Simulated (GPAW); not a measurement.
Crystal: ZrB.

```
CELL_PARAMETERS angstrom
0.00000 2.32500 2.32500
2.32500 0.00000 2.32500
2.32500 2.32500 0.00000
ATOMIC_POSITIONS crystal
Zr 0.00000 0.00000 0.00000
B 0.50000 0.50000 0.50000
```

- Program: GPAW 26.7.0
- Task: relaxation of cell and atoms
- Functional: PBEsol
- Potentials or basis: PAW data sets generated in the run's folder for this functional
- Cutoff: 800 eV
- Basis: pw
- k mesh: 10 × 10 × 10
- Occupations: fermi-dirac, width 0.05 eV
- Spin: no spin polarisation

At the start: pressure 28.6 GPa; volume 12.57 Å³/atom.

Problem. Where does the relaxation end?

Solution. Over 4 steps the energy falls by 141.6 meV/atom and the volume is 14.32 Å³/atom (+13.9 %); space group Fm-3m (No. 225, to 0.05 Å).

The path:
```csv
step,energy change (eV),largest force (eV/Å),pressure (GPa),volume (Å³)
1,0.0000,0.0000,28.56,25.14
2,-0.1727,0.0000,16.50,26.37
3,-0.2819,0.0000,1.57,28.40
4,-0.2833,0.0000,0.12,28.64
```

Final structure:
```yaml
crystal:
  lattice:
    - [0.00000, 2.42824, 2.42824]
    - [2.42824, 0.00000, 2.42824]
    - [2.42824, 2.42824, 0.00000]
  atoms:
    - { symbol: Zr, position: [0.00000, 0.00000, 0.00000] }
    - { symbol: B, position: [0.50000, 0.50000, 0.50000] }
```

Caveat: the real-space grid changes only in steps as the cell moves.

Timing: the PBEsol cell relaxation behind this (2 atoms in its input) took 83 s of wall time on one thread of Arm Neoverse V2. The host was shared, so the time is rough.
